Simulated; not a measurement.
**Re: stress in a strained cell**

Aim: deform Re (zz strain of -2 %) and compute stress, forces and field gradients with LAPW, PAW and all-electron datasets made for the crystal.

Computed with an electronic-structure code (DFT PBE, scalar-relativistic, unless a step's input says otherwise).

**1. The system as given**

The structure is trigonal, space group R-3m (No. 166). Conventional cell: a = 2.768 Å, b = 2.768 Å, c = 20.096 Å, α = 90.00°, β = 90.00°, γ = 120.00°. Re (site symmetry -3m) is surrounded by 12 Re at 2.75 to 2.77 Å. Re (site symmetry 3m) is surrounded by 12 Re at 2.74 to 2.77 Å.

Structure file:

```
CELL_PARAMETERS angstrom
1.38392 0.79901 6.69861
-1.38392 0.79901 6.69861
0.00000 -1.59802 6.69861
ATOMIC_POSITIONS crystal
Re 0.00000 0.00000 0.00000
Re 0.22217 0.22217 0.22217
Re 0.77783 0.77783 0.77783
```

Atoms are numbered in the order of the input: Re1, Re2, Re3.

**2. After the deformation**

Space group R-3m before, R-3m after.

**3. Full-potential LAPW**

File input.yaml:

```yaml
crystal:
  lattice:
    - [1.3839231524, 0.7990084046, 6.5646359267]
    - [-1.3839231524, 0.7990084046, 6.5646359267]
    - [0.0, -1.5980168092, 6.5646359267]
  atoms:
    - { symbol: Re, position: [0.0, 0.0, 0.0] }
    - { symbol: Re, position: [0.22217388, 0.22217388, 0.22217388] }
    - { symbol: Re, position: [0.77782612, 0.77782612, 0.77782612] }
kpoints:
  mp_grid: { grid: [15, 15, 15] }
  band_path:
    path:
      - [0.0, 0.0, 0.0]
      - [0.5, 0.5, 0.5]
      - [0.8234571272, 0.1765428728, 0.5]
      - [0.5, -0.1765428728, 0.1765428728]
      - [0.5, 0.0, 0.0]
      - [0.0, 0.0, 0.0]
      - [0.3382714364, -0.3382714364, 0.0]
      - [0.6617285636, 0.0, 0.3382714364]
      - [0.5, 0.0, 0.5]
    npoints: 5
scf:
  occupations: { method: fermi_dirac, width: 0.05 }
hamiltonian:
  xc: pbe
  pseudopotentials: { kind: all_electron, lapw: { basis_error: 0.0005 } }
output:
  forces: true
  stress: true
  eigenvalues: true
```

The run is started by

```
$ dft run input.yaml --threads 1 --pin off --max-ram 6144MiB --backend cpu --events-out ev --progress --plain --runs-dir out
```

Standard output, cut to the lines that bear on the results:

```text
LAPW: plane waves up to 9.058 Å⁻¹, error target 5.0e-4 eV per atom; small_component_spin mean_spin; Re in spheres of 1.354 Å, 45 of its electrons in bands, Dirac shells []
[...]
Pseudopotentials: kind: all_electron
Pseudopotential: Re, LAPW, valence charge 45, Koelling and Harmon's equation, gaussian nucleus
Functional definition: PBE
[...]
Crystal: 3 atoms, lattice volume = 43.554 Å³
Basis set: ecut = 312.6172836237907 eV, 523 PW (Γ), FFT grids on a1−a3, a2−a3, a3, exchange–correlation at level 2
Bands: 81, of which v1, the nominal top of the filled ones, is band 68 counted from 1 (67 counted from 0)
Symmetry: 12 space group operations
Space group: R-3m (ITA 166), of the structure as read, at distance tolerance 3.5e-5 Å
k-points: 344 of 3375
[...]
SCF iter   1: F=—  HF=-1362459.344686 eV  |F-HF|=—  |Δ(HF+E_count)|=         —  Δρ=3.14e-2  dr2=2.58e-1  ethr=1.91e-4  ⟨swp⟩=3.0  Hψ=169562  notcnv=0
[...]
the basis was enlarged: its passes take 898.4 KiB over the memory plan, 1 of 1 planned eigensolver slots
[...]
SCF iter  12: F=-1362458.804440 eV  HF=-1362458.804440 eV  |F-HF|=1.98e-8  |Δ(HF+E_count)|=   2.14e-8  Δρ=2.85e-6  dr2=1.27e-8  ethr=1.47e-10  ⟨swp⟩=2.0  Hψ=81927  notcnv=0
[...]
NSCF: frozen V_eff on 41 k-points
SCF converged after 12 iterations
Free energy (F): -1362458.804440 eV
[...]
E sigma→0 (E₀):  -1362458.795119 eV
Entropy (-TS):   -0.018643 eV (-6.214 meV/atom)
Fermi energy:    31.358623 eV
[...]
--- Forces (eV/Å), atoms counted from 1 ---
  atom   1  Re     0.00000000     0.00000000     0.00000000
  atom   2  Re    -0.00000000    -0.00000000     0.02763452
  atom   3  Re     0.00000000     0.00000000    -0.02763452
[...]
--- Stress (GPa, compression-positive) ---
        8.823408       0.000000       0.000000
        0.000000       8.823408      -0.000000
        0.000000      -0.000000      17.887495
  P = ⅓ Tr σ = 11.8448 GPa (118.448 kbar)
--- Band table (eV; the first three rows and the last of 344) ---
[...]
```

Wall time 7.1 min (1 thread of Intel Xeon Platinum 8488C (Sapphire Rapids), shared host); peak memory 2.7 GiB.

In short: pressure 11.84 GPa; no gap; largest force 0.028 eV/Å.

**4. Frozen-core PAW**

File input.yaml:

```yaml
crystal:
  lattice:
    - [1.3839231524, 0.7990084046, 6.5646359267]
    - [-1.3839231524, 0.7990084046, 6.5646359267]
    - [0.0, -1.5980168092, 6.5646359267]
  atoms:
    - { symbol: Re, position: [0.0, 0.0, 0.0] }
    - { symbol: Re, position: [0.22217388, 0.22217388, 0.22217388] }
    - { symbol: Re, position: [0.77782612, 0.77782612, 0.77782612] }
kpoints:
  mp_grid: { grid: [15, 15, 15] }
scf:
  occupations: { method: fermi_dirac, width: 0.05 }
hamiltonian:
  xc: pbe
  pseudopotentials: { kind: paw }
output:
  forces: true
  stress: true
  eigenvalues: true
  efg: { contact_densities: true }
```

The run is started by

```
$ dft run input.yaml --threads 1 --pin off --max-ram 6144MiB --backend cpu --events-out ev --progress --plain --runs-dir out
```

Standard output, cut to the lines that bear on the results:

```text
[...]
Re: output.efg is read without spin–orbit coupling, which moves field gradients at and beside such atoms by some per cent and up to a factor of two; PAW files take it under magnetization.noncollinear and magnetization.spin_orbit
[...]
Pseudopotentials: kind: paw
Pseudopotential: Re, paw, valence charge 15, recommended cutoff 420 eV (normal)
[... 1 set-up line as earlier in the session ...]
[...]
Crystal: 3 atoms, lattice volume = 43.554 Å³
Basis set: ecut = 420 eV, 849 PW (Γ), FFT grids on a1−a3, a2−a3, a3, exchange–correlation on 40×40×96 points (8 copies of the dense FFT grid, shifted against one another)
Bands: 27, of which v1, the nominal top of the filled ones, is band 23 counted from 1 (22 counted from 0)
[... 2 set-up lines as earlier in the session ...]
k-points: 344 of 3375
[...]
  atom   1  Re     0.00000000     0.00000000     0.00000000
  atom   2  Re    -0.00000000    -0.00000000     0.02661266
  atom   3  Re     0.00000000     0.00000000    -0.02661266
[...]
--- Stress (GPa, compression-positive) ---
        8.747365       0.000000       0.000000
        0.000000       8.747365      -0.000000
        0.000000      -0.000000      17.803793
  P = ⅓ Tr σ = 11.7662 GPa (117.662 kbar)
--- PAW observables at the nuclei: V_zz in 10²¹ V/m², potentials from the cell's mean, atoms counted from 1 ---
  atom   1  Re V_zz =   -11.824578   η = 0.0000   by run symmetry: allowed
            electrostatic potential = -15144.648237 V   contact ρ = 9543549.676546 e/Å³
  atom   2  Re V_zz =    -4.763576   η = 0.0000   by run symmetry: allowed
            electrostatic potential = -15144.738965 V   contact ρ = 9543545.649464 e/Å³
  atom   3  Re V_zz =    -4.763576   η = 0.0000   by run symmetry: allowed
            electrostatic potential = -15144.738965 V   contact ρ = 9543545.649464 e/Å³
--- Band table (eV; the first three rows and the last of 344) ---
[...]
```

Run time: 13 s. Hardware: 1 thread of Intel Xeon Platinum 8488C (Sapphire Rapids), shared host; peak memory 0.63 GiB.

Result: pressure 11.77 GPa; no gap; largest force 0.027 eV/Å; Vzz Re1 -11.82 (η = 0.00), Re2 -4.76 (η = 0.00) (10²¹ V/m²).

**5. Datasets made for this crystal**

Edit input.yaml of step 4 so:

```diff
@@ -15,3 +15,3 @@
   xc: pbe
-  pseudopotentials: { kind: paw }
+  pseudopotentials: { kind: all_electron, datasets: crystal }
 output:
```

The run is started by

```
$ dft run input.yaml --threads 1 --pin off --max-ram 6144MiB --backend cpu --events-out ev --progress --plain --runs-dir out
```

Standard output, cut to the lines that bear on the results:

```text
[...]
band count auto-derived: 31 (N_el = 45.0; filled up to band 23; 27 by the electrons, moments and atoms)
Re: output.efg is read without spin–orbit coupling, which moves field gradients at and beside such atoms by some per cent and up to a factor of two; PAW files take it under magnetization.noncollinear and magnetization.spin_orbit
[...]
[... 1 set-up line as earlier in the session ...]
Pseudopotential: Re, paw, valence charge 29, recommended cutoff 280 eV (normal), Koelling and Harmon's equation, gaussian nucleus
[... 1 set-up line as earlier in the session ...]
[...]
Crystal: 3 atoms, lattice volume = 43.554 Å³
Basis set: ecut = 280 eV, 455 PW (Γ), FFT grids on a1−a3, a2−a3, a3, exchange–correlation on 32×32×80 points (8 copies of the dense FFT grid, shifted against one another)
Bands: 31, of which v1, the nominal top of the filled ones, is band 23 counted from 1 (22 counted from 0)
[...]
  atom   2  Re    -0.00000000    -0.00000000     0.02744030
  atom   3  Re     0.00000000     0.00000000    -0.02744030
[...]
--- Stress (GPa, compression-positive) ---
        8.824044       0.000000       0.000000
        0.000000       8.824044      -0.000000
        0.000000      -0.000000      17.888534
  P = ⅓ Tr σ = 11.8455 GPa (118.455 kbar)
  It holds what live shells' own plane waves past their cutoff add
--- PAW observables at the nuclei: V_zz in 10²¹ V/m², potentials from the cell's mean, atoms counted from 1 ---
  atom   1  Re V_zz =   -11.663894   η = 0.0000   by run symmetry: allowed
            electrostatic potential = -15144.505190 V   contact ρ = 9538655.784466 e/Å³
  atom   2  Re V_zz =    -4.662644   η = 0.0000   by run symmetry: allowed
            electrostatic potential = -15144.600737 V   contact ρ = 9538651.724445 e/Å³
  atom   3  Re V_zz =    -4.662644   η = 0.0000   by run symmetry: allowed
            electrostatic potential = -15144.600737 V   contact ρ = 9538651.724445 e/Å³
--- Band table (eV; the first three rows and the last of 344) ---
[...]
```

Run time: 3.3 min. Hardware: 1 thread of Intel Xeon Platinum 8488C (Sapphire Rapids), shared host; peak memory 3.2 GiB.

Read from it: pressure 11.85 GPa; no gap; largest force 0.027 eV/Å; Vzz Re1 -11.66 (η = 0.00), Re2 -4.66 (η = 0.00) (10²¹ V/m²).

**6. Side by side**

Stress (GPa, compression positive):

```
          method    xx    yy     zz    yz    xz    xy
            LAPW  8.82  8.82  17.89  0.00  0.00  0.00
             PAW  8.75  8.75  17.80  0.00  0.00  0.00
crystal datasets  8.82  8.82  17.89  0.00  0.00  0.00
```

Forces (eV/Å):

| atom | LAPW x | LAPW y | LAPW z | PAW x | PAW y | PAW z | crystal datasets x | crystal datasets y | crystal datasets z |
| --- | --- | --- | --- | --- | --- | --- | --- | --- | --- |
| Re1 | 0.000 | 0.000 | 0.000 | 0.000 | 0.000 | 0.000 | 0.000 | 0.000 | 0.000 |
| Re2 | 0.000 | 0.000 | 0.028 | 0.000 | 0.000 | 0.027 | 0.000 | 0.000 | 0.027 |
| Re3 | 0.000 | 0.000 | -0.028 | 0.000 | 0.000 | -0.027 | 0.000 | 0.000 | -0.027 |

| method | pressure (GPa) | largest force (eV/Å) | Vzz Re1 (10²¹ V/m²) | Vzz Re2 (10²¹ V/m²) | SCF cycles, all passes |
| --- | --- | --- | --- | --- | --- |
| LAPW | 11.84 | 0.028 | – | – | 12 |
| PAW | 11.77 | 0.027 | -11.82 | -4.76 | 6 |
| crystal datasets | 11.85 | 0.027 | -11.66 | -4.66 | 11 |

**7. Outcome**

| quantity | value |
| --- | --- |
| pressure | LAPW 11.84, PAW 11.77, crystal datasets 11.85 GPa |
| largest shear or deviatoric stress (LAPW) | 6.04 GPa |

What this shows: The largest part of the stress beyond the pressure is 6.04 GPa in size, in the zz component; the atoms are carried along and not relaxed. No run of the undeformed cell stands beside it, so the pressure holds what the given cell had before the change. PAW: stress within 0.08 GPa of LAPW, forces within 1 meV/Å. Crystal datasets: stress within 0.01 GPa of LAPW, forces within 1 meV/Å. Spin-orbit coupling is left out, though the cell holds Re; in elements this heavy it can shift bands and gaps by tenths of an eV.
